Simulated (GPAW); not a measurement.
The system is VGe3.

```
Ge V
1.0
     4.76800    0.00000    0.00000
     0.00000    4.76800    0.00000
     0.00000    0.00000    4.76800
Ge V
6 2
Cartesian
  0.0000 2.3840 1.1920
  0.0000 2.3840 3.5760
  2.3840 1.1920 0.0000
  3.5760 0.0000 2.3840
  2.3840 3.5760 0.0000
  1.1920 0.0000 2.3840
  2.3840 2.3840 2.3840
  0.0000 0.0000 0.0000
```

Base run:

```yaml
Program: GPAW 26.7.0
Functional: PBEsol
Potentials_or_basis: PAW data sets generated in the run's folder for this functional
Cutoff: 600 eV
Basis: pw
k_mesh: 5 × 5 × 5
Occupations: fermi-dirac, width 0.05 eV
Spin: collinear spin, ferromagnetic start
Starting_moments: "[0.0, 0.0, 0.0, 0.0, 0.0, 0.0, 2.0, 2.0] μB"
```

Its results: pressure 22.6 GPa; net moment 2.34 μB per cell; site moments Ge -0.01; V +1.00 μB.

Task: After a change of settings the same cell gave: pressure 39.4 GPa; net moment 5.04 μB per cell; site moments Ge -0.02; V +2.39 μB. Which change was it?
A. k mesh from 5 × 5 × 5 to 6 × 6 × 6
B. hubbard terms from none to V d U = 2 eV
C. functional from PBEsol to PBE; potentials or basis from PAW data sets generated in the run's folder for this functional to GPAW PAW data sets (gpaw-data 1.2.1)
D. hubbard terms from none to V d U = 6 eV

Result: D.

Caveats: the pressure on the cell as given is tens of GPa (some runs); the U is typed as a test and isn't derived for this compound (some runs).

Not every run made on this cell is shown here.

Wall-clock times with 8 atoms in the input: PBE band structure, 97 s on 4 MPI ranks; PBEsol single point, 4 min on one thread; PBEsol+U band structure (6 runs), 4.5 to 5.1 min each on one thread; PBEsol band structure, 4.8 min on one thread. They ran on various AMD EPYC, Arm Neoverse and Intel Xeon processors. Each time covers all that its run computed. The hosts were shared with other jobs, which can slow a run.
